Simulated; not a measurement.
**NiSe2: one candidate of a structure search**

Where does this trial cell of NiSe2 go when cell and atoms are let free?

Program: an electronic-structure code. Level of theory: DFT PBE, scalar-relativistic, plane waves, PAW. These are calculated values, not measurements.

2 further runs of the same task are left out: 1 that didn't finish, 1 set aside as unsound or not needed.

### 1 Starting point

Symmetry: Pmmm, No. 47, orthorhombic system. Conventional cell: a = 2.689 Å, b = 3.369 Å, c = 5.378 Å, α = 90.00°, β = 90.00°, γ = 90.00°. Ni (site symmetry mmm) has 8 Se at 2.54 Å and 2 Ni at 2.69 Å in its first shell of neighbours. Se (site symmetry mm2) is surrounded by 4 Ni at 2.54 Å and 4 Se at 2.69 Å.

As a file:

```cif
data_structure
_symmetry_space_group_name_H-M 'Pmmm'
_symmetry_Int_Tables_number 47
_cell_length_a 2.6888
_cell_length_b 3.3686
_cell_length_c 5.3775
_cell_angle_alpha 90.000
_cell_angle_beta 90.000
_cell_angle_gamma 90.000
_cell_volume 48.71
loop_
_atom_site_label
_atom_site_type_symbol
_atom_site_symmetry_multiplicity
_atom_site_Wyckoff_symbol
_atom_site_fract_x
_atom_site_fract_y
_atom_site_fract_z
_atom_site_occupancy
Ni1 Ni 1 g 0.00000 0.50000 0.50000 1
Se1 Se 2 s 0.50000 0.00000 0.75000 1
```

A structure generator made this guess: Ni between sheets of the Se type, stage 1 (Pmmm, No. 47). Lengths come from tabulated atomic sizes and are only a guess.

### 2 The guess as it stands, on a coarse mesh

Input file input.yaml:

```yaml
crystal:
  lattice:
    - [2.688762, 0.0, 0.0]
    - [0.0, 3.3686077, 0.0]
    - [0.0, 0.0, 5.377524]
  atoms:
    - { symbol: Ni, position: [0.0, 0.5, 0.5], spin: 2.0 }
    - { symbol: Se, position: [0.5, 0.0, 0.75] }
    - { symbol: Se, position: [0.5, 0.0, 0.25] }
basis:
  ecutwfc: 420
kpoints:
  mp_grid: { grid: [6, 6, 4] }
hamiltonian:
  xc: pbe
scf:
  occupations: { method: gaussian, width: 0.1 }
  lower_state_search: "off"
output:
  forces: true
  stress: true
  eigenvalues: true
  populations: true
magnetization:
  spin_polarized: true
```

Launch:

```bash
$ dft run input.yaml --threads 1 --pin off --max-ram 2560MiB --backend cpu --events-out ev --progress --plain --runs-dir out
```

What it wrote, cut to the lines that bear on the results:

```text
Warning: RAYON_NUM_THREADS=1 ignored (pool sized by the plan → 1); use --threads N
[...]
Pseudopotentials: kind: paw
Pseudopotential: Ni, paw, valence charge 18, recommended cutoff 420 eV (normal), Ni.paw
Pseudopotential: Se, paw, valence charge 16, recommended cutoff 420 eV (normal), Se.paw
Functional definition: PBE
[...]
Crystal: 3 atoms, lattice volume = 48.706 Å³
Basis set: ecut = 420 eV, 951 PW (Γ), exchange–correlation on 36×48×72 points (8 copies of the dense FFT grid, shifted against one another)
Bands: 32, of which v1, the nominal top of the filled ones, is band 25 counted from 1 (24 counted from 0)
Symmetry: 8 space group operations
Space group: Pmmm (ITA 47), of the structure as read, at distance tolerance 3.7e-5 Å
Magnetic group: BNS 47.249 (UNI 347), of the structure as read, at distance tolerance 3.7e-5 Å
k-points: 48 of 144
[...]
Starting moments: Σ|m| = 2 μB on 1 of 3 sites
[...]
SCF iter   1: F=—  HF=-16782.494692 eV  |F-HF|=—  |Δ(HF+E_count)|=         —  Δρ=2.57e-1 (↑2.96e-2 ↓2.57e-1)  dr2=3.74e1  dr2_m=6.86e0  M=0.114 μB ∫|m|=0.179 μB  β_m=0.30  ethr=3.10e-3  ⟨swp⟩=5.9  Hψ=11682  notcnv=0  defer=1
[...]
spin=Collinear: Kerker preconditioning applied to the charge; magnetization (m = ρ↑ − ρ↓) channel mixes plain (no charge-response kernel on spin).
[...]
spin-set hold released at iteration 2 (the charge has settled, or the pull on large starting moments outlasts its swing): the magnetisation degrees of freedom join the quasi-Newton model from the next iteration; the mixer history was flushed
[...]
SCF iter  17: F=-16776.924444 eV  HF=-16776.924444 eV  |F-HF|=8.37e-11  |Δ(HF+E_count)|=   5.81e-9  Δρ=4.62e-7 (↑4.62e-7 ↓3.44e-7)  dr2=3.26e-10  dr2_m=1.77e-11  M=0.000 μB ∫|m|=0.000 μB  ethr=1.56e-11  ⟨swp⟩=2.1  Hψ=8884  notcnv=0
WARN: the starting moments were not kept: the SCF closed with an absolute magnetisation of 1.4e-5 μB, where they sum to 2 μB in size (1 site). That is at most 0.1 of that sum. Measured as dr2_m measures the in/out step, that magnetisation stands 2.2e-10 eV from none, at or under the [...]
SCF converged after 17 iterations
Magnetization: 0.0000 μB (25.0000 up, 25.0000 down)
Absolute magnetization: 0.0000 μB (∫|ρ↑−ρ↓|, with the PAW one-centre terms)
Spin contamination: 0.0000 ħ² per cell (⟨S²⟩ above its minimum at these occupations)
Per-site moments (μB) at R_I (Å): [(8.310982522299053e-6, 1.0477500004422864), (1.8726401629870207e-6, 1.0477500004422864), (1.8726401631841227e-6, 1.0477500004422864)]
Free energy (F): -16776.924444 eV
[...]
E sigma→0 (E₀):  -16776.918860 eV
Entropy (-TS):   -0.011169 eV (-3.723 meV/atom)
Fermi energy:    14.423980 eV
[...]
--- Forces (eV/Å), atoms counted from 1 ---
  atom   1  Ni     0.00000000     0.00000000     0.00000000
  atom   2  Se     0.00000000     0.00000000     0.58349118
  atom   3  Se     0.00000000     0.00000000    -0.58349118
[...]
--- Stress (GPa, compression-positive) ---
       23.961840       0.000000       0.000000
        0.000000      10.128866       0.000000
        0.000000       0.000000      19.560425
  P = ⅓ Tr σ = 17.8837 GPa (178.837 kbar)
--- Band table (eV; the first three rows and the last of 96) ---
[...]
--- Löwdin populations: 3 sites ---
  site symbol       q [e]    m [muB]
     0     Ni     17.4954     0.0000
     1     Se     16.0951     0.0000
     2     Se     16.0951     0.0000
  spilling = 0.006289 (of n_electrons = 50.000000)
```

It took 29 s on 1 thread of AMD EPYC (Zen 3), shared host; peak memory 0.43 GiB.

By site:

```tsv
atom	Löwdin electrons
Ni1	17.50
Se2	16.09
Se3	16.09
```

The Löwdin counts miss 0.31 of the 50 electrons, which the atomic orbitals do not span, so they are no charges.

Read-out: pressure 17.9 GPa, largest force 0.58 eV/Å, gap on this mesh none (metal). A cheap, loose relaxation comes first.

### 3 Rough relaxation on the coarse mesh

Edit input.yaml of step 2 so:

```diff
@@ -25 +25,6 @@
   spin_polarized: true
+relax:
+  adjacent_minimum: "off"
+  f_tol: 0.04
+  max_steps: 70
+  cell: { stress_tol: 0.4 }
```

Launch:

```bash
$ dft run input.yaml --threads 1 --pin off --max-ram 2560MiB --backend cpu --events-out ev --progress --plain --runs-dir out
```

What it wrote:

```text
Warning: RAYON_NUM_THREADS=1 ignored (pool sized by the plan → 1); use --threads N
Engine: dft, x86_64-unknown-linux-gnu
Pseudopotentials: kind: paw
Pseudopotential: Ni, paw, valence charge 18, recommended cutoff 420 eV (normal), Ni.paw
Pseudopotential: Se, paw, valence charge 16, recommended cutoff 420 eV (normal), Se.paw
Functional definition: PBE
  parameter kappa = 0.804
  parameter beta = 0.06672455060314922
  exchange = pbe_x(kappa = kappa, mu = beta*pi^2/3)
  correlation = pbe_c(beta = beta)
Crystal: 3 atoms, lattice volume = 48.706 Å³
Basis set: ecut = 420 eV, 951 PW (Γ), exchange–correlation on 36×48×72 points (8 copies of the dense FFT grid, shifted against one another)
Bands: 32, of which v1, the nominal top of the filled ones, is band 25 counted from 1 (24 counted from 0)
Symmetry: 8 space group operations
Space group: Pmmm (ITA 47), of the structure as read, at distance tolerance 3.7e-5 Å
Magnetic group: BNS 47.249 (UNI 347), of the structure as read, at distance tolerance 3.7e-5 Å
k-points: 48 of 144
Non-local potential: Ni, projectors of the file, l = 0: 3, l = 1: 2, l = 2: 3, l = 3: 1
Non-local potential: Se, projectors of the file, l = 0: 2, l = 1: 2, l = 2: 3, l = 3: 1
PAW form: soft (Blöchl's): semilocal exchange-correlation on the pseudo side does not see the compensation charge
PAW one-centre angular grid: Ni, 590 points (default); XC on 64 Gauss nodes
PAW one-centre angular grid: Se, 590 points (default); XC on 64 Gauss nodes
Initial density: superposition of atomic densities (chi_scale 0.1, normalization cell, long waves kept (reshape's long-wave potential 0.05 eV rms))
Starting moments: Σ|m| = 2 μB on 1 of 3 sites
Initial wavefunctions: pseudopotential atomic-orbital guess
Functional: x = pbe(κ = 0.804, μ = 0.2195149727645171), c = pbe(β = 0.06672455060314922)
SCF iter   1: F=—  HF=-16782.494692 eV  |F-HF|=—  |Δ(HF+E_count)|=         —  Δρ=2.57e-1 (↑2.96e-2 ↓2.57e-1)  dr2=3.74e1  dr2_m=6.86e0  M=0.114 μB ∫|m|=0.179 μB  β_m=0.30  ethr=3.10e-3  ⟨swp⟩=5.9  Hψ=11682  notcnv=0  defer=1
preconditioner: auto → Kerker (q_TF=auto, 2.740 Å⁻¹)  [metal: Δε(μ)=0.059 eV  Ē_g=12.557 eV  σ=0.100 eV  W_gap=0.32  n_scr=16 (ndim 8)  ℏωp=25.0 eV  f_vac=0.043  D(μ)=1.39/eV (n_scr^D=8)]
spin=Collinear: Kerker preconditioning applied to the charge; magnetization (m = ρ↑ − ρ↓) channel mixes plain (no charge-response kernel on spin).
SCF iter   2: F=—  HF=-16777.754090 eV  |F-HF|=—  |Δ(HF+E_count)|=    4.74e0  Δρ=9.81e-2 (↑9.81e-2 ↓9.48e-2)  dr2=3.70e0  dr2_m=3.85e0  M=0.545 μB ∫|m|=0.658 μB  β_m=0.30  ethr=3.10e-3  ⟨swp⟩=3.3  Hψ=7634  notcnv=0  defer=205
Mixer restart at iter 2: flushing history
spin-set hold released at iteration 2 (the charge has settled, or the pull on large starting moments outlasts its swing): the magnetisation degrees of freedom join the quasi-Newton model from the next iteration; the mixer history was flushed
SCF iter   3: F=—  HF=-16777.377295 eV  |F-HF|=—  |Δ(HF+E_count)|=   3.77e-1  Δρ=8.74e-2 (↑6.56e-2 ↓8.74e-2)  dr2=3.39e0  dr2_m=2.44e0  M=0.423 μB ∫|m|=0.531 μB  β_m=0.65  ethr=3.10e-3  ⟨swp⟩=2.1  Hψ=4708  notcnv=0  defer=202
SCF iter   4: F=—  HF=-16780.143329 eV  |F-HF|=—  |Δ(HF+E_count)|=    2.77e0  Δρ=1.75e-1 (↑1.75e-1 ↓1.72e-1)  dr2=4.39e1  dr2_m=2.79e-3  M=0.242 μB ∫|m|=0.311 μB  β_m=0.34  ethr=3.10e-3  ⟨swp⟩=3.5  Hψ=6306  notcnv=0  defer=195  recentre
SCF iter   5: F=—  HF=-16776.949408 eV  |F-HF|=—  |Δ(HF+E_count)|=    3.19e0  Δρ=2.90e-2 (↑2.90e-2 ↓7.20e-3)  dr2=3.19e-1  dr2_m=9.46e-2  M=0.212 μB ∫|m|=0.274 μB  β_m=0.61  ethr=3.10e-3  ⟨swp⟩=3.1  Hψ=7114  notcnv=0  defer=161
SCF iter   6: F=—  HF=-16776.935152 eV  |F-HF|=—  |Δ(HF+E_count)|=   1.43e-2  Δρ=1.26e-2 (↑1.26e-2 ↓4.67e-3)  dr2=1.11e-1  dr2_m=9.19e-3  M=0.145 μB ∫|m|=0.171 μB  β_m=0.74  ethr=6.39e-4  ⟨swp⟩=2.0  Hψ=4637  notcnv=0  defer=199
SCF iter   7: F=—  HF=-16776.921670 eV  |F-HF|=—  |Δ(HF+E_count)|=   1.35e-2  Δρ=4.27e-3 (↑2.06e-3 ↓4.27e-3)  dr2=1.18e-2  dr2_m=2.13e-3  M=0.093 μB ∫|m|=0.103 μB  β_m=0.87  ethr=2.21e-4  ⟨swp⟩=2.0  Hψ=3703  notcnv=0  defer=199
SCF iter   8: F=—  HF=-16776.923945 eV  |F-HF|=—  |Δ(HF+E_count)|=   2.28e-3  Δρ=2.83e-3 (↑1.00e-3 ↓2.83e-3)  dr2=6.58e-3  dr2_m=6.20e-4  M=0.056 μB ∫|m|=0.061 μB  β_m=0.93  ethr=2.37e-5  ⟨swp⟩=2.0  Hψ=3515  notcnv=0  defer=199
SCF iter   9: F=—  HF=-16776.924328 eV  |F-HF|=—  |Δ(HF+E_count)|=   3.83e-4  Δρ=5.62e-4 (↑4.30e-4 ↓5.62e-4)  dr2=2.12e-4  dr2_m=8.77e-5  M=0.026 μB ∫|m|=0.028 μB  β_m=0.84  ethr=1.32e-5  ⟨swp⟩=2.5  Hψ=4412  notcnv=0  defer=199
SCF iter  10: F=—  HF=-16776.924413 eV  |F-HF|=—  |Δ(HF+E_count)|=   8.51e-5  Δρ=5.57e-4 (↑5.57e-4 ↓3.23e-4)  dr2=3.09e-4  dr2_m=1.62e-5  M=0.014 μB ∫|m|=0.014 μB  β_m=0.92  ethr=4.25e-7  ⟨swp⟩=2.0  Hψ=4896  notcnv=0  defer=199
SCF iter  11: F=—  HF=-16776.924484 eV  |F-HF|=—  |Δ(HF+E_count)|=   7.11e-5  Δρ=5.77e-4 (↑5.77e-4 ↓4.73e-4)  dr2=4.73e-4  dr2_m=2.50e-6  M=0.006 μB ∫|m|=0.006 μB  β_m=0.80  ethr=4.25e-7  ⟨swp⟩=2.1  Hψ=3645  notcnv=0  defer=199
SCF iter  12: F=—  HF=-16776.924455 eV  |F-HF|=—  |Δ(HF+E_count)|=   2.87e-5  Δρ=3.53e-4 (↑2.01e-4 ↓3.53e-4)  dr2=1.04e-4  dr2_m=3.68e-6  M=0.006 μB ∫|m|=0.006 μB  β_m=0.66  ethr=4.25e-7  ⟨swp⟩=2.0  Hψ=3434  notcnv=0  defer=199
SCF iter  13: F=—  HF=-16776.924444 eV  |F-HF|=—  |Δ(HF+E_count)|=   1.10e-5  Δρ=7.94e-5 (↑2.15e-5 ↓7.94e-5)  dr2=1.73e-6  dr2_m=9.42e-7  M=0.003 μB ∫|m|=0.003 μB  β_m=0.83  ethr=2.09e-7  ⟨swp⟩=1.8  Hψ=3296  notcnv=0  defer=199
SCF iter  14: F=—  HF=-16776.924444 eV  |F-HF|=—  |Δ(HF+E_count)|=   2.00e-7  Δρ=2.32e-5 (↑1.75e-5 ↓2.32e-5)  dr2=3.83e-7  dr2_m=1.20e-7  M=0.001 μB ∫|m|=0.001 μB  β_m=0.91  ethr=3.47e-9  ⟨swp⟩=2.0  Hψ=4457  notcnv=0  defer=199
iter 15 did not close the SCF: its close was put off for a magnetic moment that had not settled (scf_convergence_deferred on its scf_iter line)
SCF iter  15: F=-16776.924444 eV  HF=-16776.924444 eV  |F-HF|=6.14e-8  |Δ(HF+E_count)|=   1.41e-7  Δρ=7.75e-6 (↑7.75e-6 ↓5.15e-6)  dr2=7.95e-8  dr2_m=7.74e-9  M=0.000 μB ∫|m|=0.000 μB  β_m=0.95  ethr=2.00e-10  ⟨swp⟩=10.2  Hψ=15198  notcnv=0
iter 16 did not close the SCF: its close was put off for a magnetic moment that had not settled (scf_convergence_deferred on its scf_iter line)
SCF iter  16: F=-16776.924444 eV  HF=-16776.924444 eV  |F-HF|=9.64e-10  |Δ(HF+E_count)|=   9.01e-8  Δρ=3.42e-6 (↑1.46e-6 ↓3.42e-6)  dr2=7.82e-9  dr2_m=1.13e-9  M=0.000 μB ∫|m|=0.000 μB  β_m=0.98  ethr=1.59e-10  ⟨swp⟩=3.4  Hψ=10881  notcnv=0
SCF iter  17: F=-16776.924444 eV  HF=-16776.924444 eV  |F-HF|=8.37e-11  |Δ(HF+E_count)|=   5.81e-9  Δρ=4.62e-7 (↑4.62e-7 ↓3.44e-7)  dr2=3.26e-10  dr2_m=1.77e-11  M=0.000 μB ∫|m|=0.000 μB  ethr=1.56e-11  ⟨swp⟩=2.1  Hψ=8884  notcnv=0
WARN: the starting moments were not kept: the SCF closed with an absolute magnetisation of 1.4e-5 μB, where they sum to 2 μB in size (1 site). That is at most 0.1 of that sum. Measured as dr2_m measures the in/out step, that magnetisation stands 2.2e-10 eV from none, at or under the dr2_threshold of 1.0e-7 eV: it is no larger than a step whose dr2_m would equal this threshold. The system may hold no moment; this SCF shows only that its start led to no more than that. To try another start: raise the starting moments (crystal.atoms[].spin, magnetization.per_species, magnetization.initial_magnetization, or on a non-collinear deck that types none of these the spinor_matrix: blocks that start its atoms; where the total moment is fixed, keep their sum and leave initial_magnetization as it is; typed ones take the place of any that the run laid by itself, positive ones on a crystal's lanthanoids without a Hubbard term where scf.initial_density.shell_occupations: [] is typed) or, if the notice of its spin-set hold's release reads "site moments contracting" or "site moments show no strong build", lengthen the hold (scf.mixing.spin_hold: { on: { confirm: 4 } }). Each may lead to a state that holds a moment. A second SCF, from the converged charge density, with the starting moments and any scf.initial_density.shell_occupations laid on it anew, would have followed, and was not run: the deck does not ask for one (magnetization.retry_lost_moments is false, the default). To let it run, set magnetization.retry_lost_moments: true and run the deck again, where that key's refused combinations let it; where memory then withholds it, that run's warning says so.
SCF 1 converged in 17 iterations: F = -16776.924444 eV  dr2 = 3.26e-10
relax step   1: F+E_penalty+E_count = -16776.92444448 eV  Δ(F+E_penalty+E_count) = +0.000e0 eV  max|allowed force component| = 5.835e-1 eV/Å  Δτ_max = 0.0000 Å  P = +17.884 GPa  Ω = 48.706 Å³  (17 SCF iters, dr2 threshold 1.00e-7 eV, accepted)
[... 26 lines left out ...]
relax step   2: F+E_penalty+E_count = -16777.32741171 eV  Δ(F+E_penalty+E_count) = -4.030e-1 eV  max|allowed force component| = 2.852e-1 eV/Å  Δτ_max = 0.0108 Å  P = +4.920 GPa  Ω = 53.658 Å³  energy of the carried Pulay correction = -9.848e-4 eV  (14 SCF iters, dr2 threshold 3.00e-7 eV, accepted)
[... 23 lines left out ...]
relax step   3: F+E_penalty+E_count = -16777.41314440 eV  Δ(F+E_penalty+E_count) = -8.573e-2 eV  max|allowed force component| = 6.339e-2 eV/Å  Δτ_max = 0.0145 Å  P = +0.736 GPa  Ω = 55.377 Å³  energy of the carried Pulay correction = -1.305e-3 eV  (13 SCF iters, dr2 threshold 3.00e-7 eV, accepted)
[... 19 lines left out ...]
relax step   4: F+E_penalty+E_count = -16777.41634502 eV  Δ(F+E_penalty+E_count) = -3.201e-3 eV  max|allowed force component| = 4.210e-3 eV/Å  Δτ_max = 0.0055 Å  P = +0.084 GPa  Ω = 55.613 Å³  energy of the carried Pulay correction = -1.348e-3 eV  (10 SCF iters, dr2 threshold 3.00e-7 eV, accepted)
[... 19 lines left out ...]
relax step   5: F+E_penalty+E_count = -16777.41930079 eV  Δ(F+E_penalty+E_count) = -2.956e-3 eV  max|allowed force component| = 3.485e-3 eV/Å  Δτ_max = 0.0000 Å  P = +0.210 GPa  Ω = 55.613 Å³  stress off target by 3.14e-1 GPa  SCF on the basis re-selected at this cell (its energy is not comparable with the rows above)  (12 SCF iters)
basis re-selected at this cell: Δ(F+E_penalty+E_count) = -2.956e-3 eV, ΔP = +0.126 GPa vs the last step (what re-selecting the basis moved, of the pressure what is left beyond the Pulay correction that the steps carried, after the strain that the cell walked since its last selection, with what the two solves' SCF thresholds leave and, on support functions, any second-order correction that the steps lacked; it is no measure of the basis error at this ecutwfc). The dense FFT grid was sized anew with the basis: this SCF ran on 20×24×40 points, the steps before it on 18×24×36, so part of this shift can come from that change (see relax.cell in the input reference). This SCF's stress stands 3.14e-1 GPa from its target on what of the cell is left free (relax.cell.stress_tol is 4.00e-1 GPa) and its largest allowed force component is 3.49e-3 eV/Å (relax.f_tol is 4.00e-2 eV/Å): within both
SCF converged after 12 iterations
Magnetization: 0.0000 μB (25.0000 up, 25.0000 down)
Absolute magnetization: 0.0000 μB (∫|ρ↑−ρ↓|, with the PAW one-centre terms)
Spin contamination: 0.0000 ħ² per cell (⟨S²⟩ above its minimum at these occupations)
Per-site moments (μB) at R_I (Å): [(1.0307438456043766e-7, 1.0879015960288227), (-8.856504073907869e-10, 1.0879015960288227), (-8.856503254546444e-10, 1.0879015960288227)]
Free energy (F): -16777.419301 eV
Harris-Foulkes:  -16777.419301 eV  (|F-HF|=3.80e-9)
Internal energy: -16777.411995 eV  (E = F + TS)
E sigma→0 (E₀):  -16777.415648 eV
Entropy (-TS):   -0.007306 eV (-2.435 meV/atom)
Fermi energy:    11.828629 eV
--- Per-component energies (eV) ---
  E_band       = -1075.984839
  E_kinetic    = 517.641884
  E_local      = -9293.209260  (includes V_loc(G=0)·N_el)
  E_nonlocal   = -542.875017
  E_hartree    = 4325.544479
  E_xc         = -291.169237
  E_vxc        = -302.989415  (∫ρ·V_xc dr)
  E_paw        = -5462.058626  (= ΣΔE_a)
  E_vpaw       = -105.639357  (= ΣTr[D̂ρ^β])
  E_aug_tail   = -0.000695  (compensation charges beyond the density's cutoff)
  E_ewald      = -6031.285522
  E_smearing   = -0.007306  (= −TS)
  E_closure    = -0.000000  (closes the sum)
  Σ components = -16777.419301   (vs F -16777.419301, Δ=0.00e0)
--- Forces (eV/Å), atoms counted from 1 ---
  atom   1  Ni     0.00000000     0.00000000     0.00000000
  atom   2  Se    -0.00000000    -0.00000000     0.00348538
  atom   3  Se     0.00000000     0.00000000    -0.00348538
  max |Σ_I F_I| component: 7.42e-29 eV/Å
--- Stress (GPa, compression-positive) ---
        0.314258       0.000000      -0.000000
        0.000000       0.083192       0.000000
       -0.000000       0.000000       0.231418
  P = ⅓ Tr σ = 0.2096 GPa (2.096 kbar)
--- Band table (eV; the first three rows and the last of 96) ---
  k-point 0 ↑: bands = ["-91.2839", "-51.7446", "-51.6896", "-51.6872", "-36.8643", "-36.8505", "-36.8481", "-36.8457", "-36.8226", "-36.8176", "-36.8052", "-36.8026", "-36.8022", "-36.8013", "-4.1023", "-1.9641", "4.2868", "9.1335", "9.2531", "9.9359", "9.9364", "10.1226", "10.3796", "12.1072", "12.5852", "13.0933", "14.2890", "15.3684", "18.4201", "19.2637", "19.6597", "20.2893"]
[... 3 lines left out ...]
--- Relaxed structure (4 steps of the walk, 4 accepted, 1 SCFs on fresh bases) ---
  F+E_penalty+E_count = -16777.41930079 eV   max|allowed force component| = 3.485e-3 eV/Å   (the final SCF, on the basis selected at the relaxed cell)
  cell:  # Å, volume = 55.6135 Å³
    - [2.941676001289807, 0.0, 0.0]
    - [0.0, 3.2737699320793867, 0.0]
    - [0.0, 0.0, 5.774800909892796]
  atoms:
    - { symbol: Ni, position: [0.0, 0.5, 0.5] }
    - { symbol: Se, position: [0.49999999999999994, 0.0, 0.7517046404974799] }
    - { symbol: Se, position: [0.49999999999999994, 0.0, 0.2482953595025199] }
--- Löwdin populations: 3 sites ---
  site symbol       q [e]    m [muB]
     0     Ni     17.4310     0.0000
     1     Se     16.1551     0.0000
     2     Se     16.1551     0.0000
  spilling = 0.005175 (of n_electrons = 50.000000)
```

Wall time 2.1 min (1 thread of AMD EPYC (Zen 3), shared host); peak memory 0.46 GiB.

Step by step:

```
step  E - E(step 1) (eV/cell)  largest force component (eV/Å)  pressure (GPa)  volume (Å³)
   1                   0.0000                          0.5835           17.88        48.71
   2                  -0.4030                          0.2852            4.92        53.66
   3                  -0.4887                          0.0634            0.74        55.38
   4                  -0.4919                          0.0042            0.08        55.61
   5                  -0.4949                          0.0035            0.21        55.61
```

Step 1 is the start. Step 5 repeats the geometry before it on a plane-wave basis chosen anew for that cell, so its energy need not be comparable with the rows above.

|  | before | after | change |
| --- | --- | --- | --- |
| a (Å) | 2.689 | 2.942 | +9.4 % |
| b (Å) | 3.369 | 3.274 | -2.8 % |
| c (Å) | 5.378 | 5.775 | +7.4 % |
| volume (Å³/atom) | 16.24 | 18.54 | +14.2 % |
| shortest distance (Å) | 2.540 | 2.637 | +3.8 % |
| space group (0.01 Å) | Pmmm | Pmmm | same |

Forces and stress were held to the start's 8 operations: a distortion of lower symmetry was not tested.

By site:

```tsv
atom	Löwdin electrons
Ni1	17.43
Se2	16.16
Se3	16.16
```

The Löwdin counts miss 0.26 of the 50 electrons, which the atomic orbitals do not span, so they are no charges.

[end of part 1 of 2]
